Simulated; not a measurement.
# ZrSiRu: one candidate of a structure search, part 3 of 4

Where does this trial cell of ZrSiRu go when cell and atoms are let free?

DFT PBE, scalar-relativistic, plane waves, PAW.

## (4) Spin check on a coarse mesh

The input, input.yaml:

```yaml
crystal:
  lattice:
    - [6.7096988502, 0.0, 0.0]
    - [-3.3548494251, 5.810769656, 0.0]
    - [0.0, 0.0, 3.7025934296]
  atoms:
    - { symbol: Zr, position: [0.5851770967, 0.0, 0.5], spin: 1.0 }
    - { symbol: Zr, position: [0.4148229033, 0.4148229033, 0.5], spin: 1.0 }
    - { symbol: Zr, position: [0.0, 0.5851770967, 0.5], spin: 1.0 }
    - { symbol: Si, position: [0.0, 0.0, 0.5] }
    - { symbol: Si, position: [0.3333333333, 0.6666666667, 0.0] }
    - { symbol: Si, position: [0.6666666667, 0.3333333333, 0.0] }
    - { symbol: Ru, position: [0.2437330519, 0.0, 0.0], spin: 1.0 }
    - { symbol: Ru, position: [0.7562669481, 0.7562669481, 0.0], spin: 1.0 }
    - { symbol: Ru, position: [0.0, 0.2437330519, 0.0], spin: 1.0 }
basis:
  ecutwfc: 420
kpoints:
  mp_grid: { grid: [3, 3, 6] }
hamiltonian:
  xc: pbe
scf:
  occupations: { method: gaussian, width: 0.1 }
  lower_state_search: "off"
output:
  forces: true
  stress: true
  eigenvalues: true
  populations: true
magnetization:
  spin_polarized: true
```

Launch:

```bash
dft run input.yaml --threads 1 --pin off --max-ram 2560MiB --backend cpu --events-out ev --progress --plain --runs-dir out
```

Standard output (excerpt; [...] marks lines left out):

```text
[...]
SCF converged after 14 iterations
Magnetization: -0.0000 μB (48.0000 up, 48.0000 down)
Absolute magnetization: 0.0000 μB (∫|ρ↑−ρ↓|, with the PAW one-centre terms)
Spin contamination: 0.0000 ħ² per cell (⟨S²⟩ above its minimum at these occupations)
[...]
Free energy (F): -32103.501172 eV
[...]
E sigma→0 (E₀):  -32103.489579 eV
Entropy (-TS):   -0.023186 eV (-2.576 meV/atom)
Fermi energy:    16.599206 eV
[...]
--- Band table (eV; the first three rows and the last of 24) ---
[...]
--- Löwdin populations: 9 sites ---
  site symbol       q [e]    m [muB]
     0     Zr     11.5892    -0.0000
     1     Zr     11.5892    -0.0000
     2     Zr     11.5892    -0.0000
     3     Si      4.1255     0.0000
     4     Si      4.3185     0.0000
     5     Si      4.3185     0.0000
     6     Ru     15.9432    -0.0000
     7     Ru     15.9432    -0.0000
     8     Ru     15.9432    -0.0000
  spilling = 0.006671 (of n_electrons = 96.000000)
```

It took 48 s on 1 thread of Intel Xeon Platinum 8259CL at 2.50GHz (Skylake/Cascade Lake), shared host; peak memory 0.54 GiB.

Site by site:

| atom | Löwdin electrons |
| --- | --- |
| Zr1 | 11.59 |
| Zr2 | 11.59 |
| Zr3 | 11.59 |
| Si4 | 4.13 |
| Si5 | 4.32 |
| Si6 | 4.32 |
| Ru7 | 15.94 |
| Ru8 | 15.94 |
| Ru9 | 15.94 |

The Löwdin counts miss 0.64 of the 96 electrons, which the atomic orbitals do not span, so they are no charges.

The same cell is solved with trial moments on Ru and Zr. The largest site moment that stays is 0.00 μB and the cell's total 0.00 μB. The workflow keeps spin only above 0.25 μB on a site, so the next run goes without spin.

(Continued in part 4 of 4.)
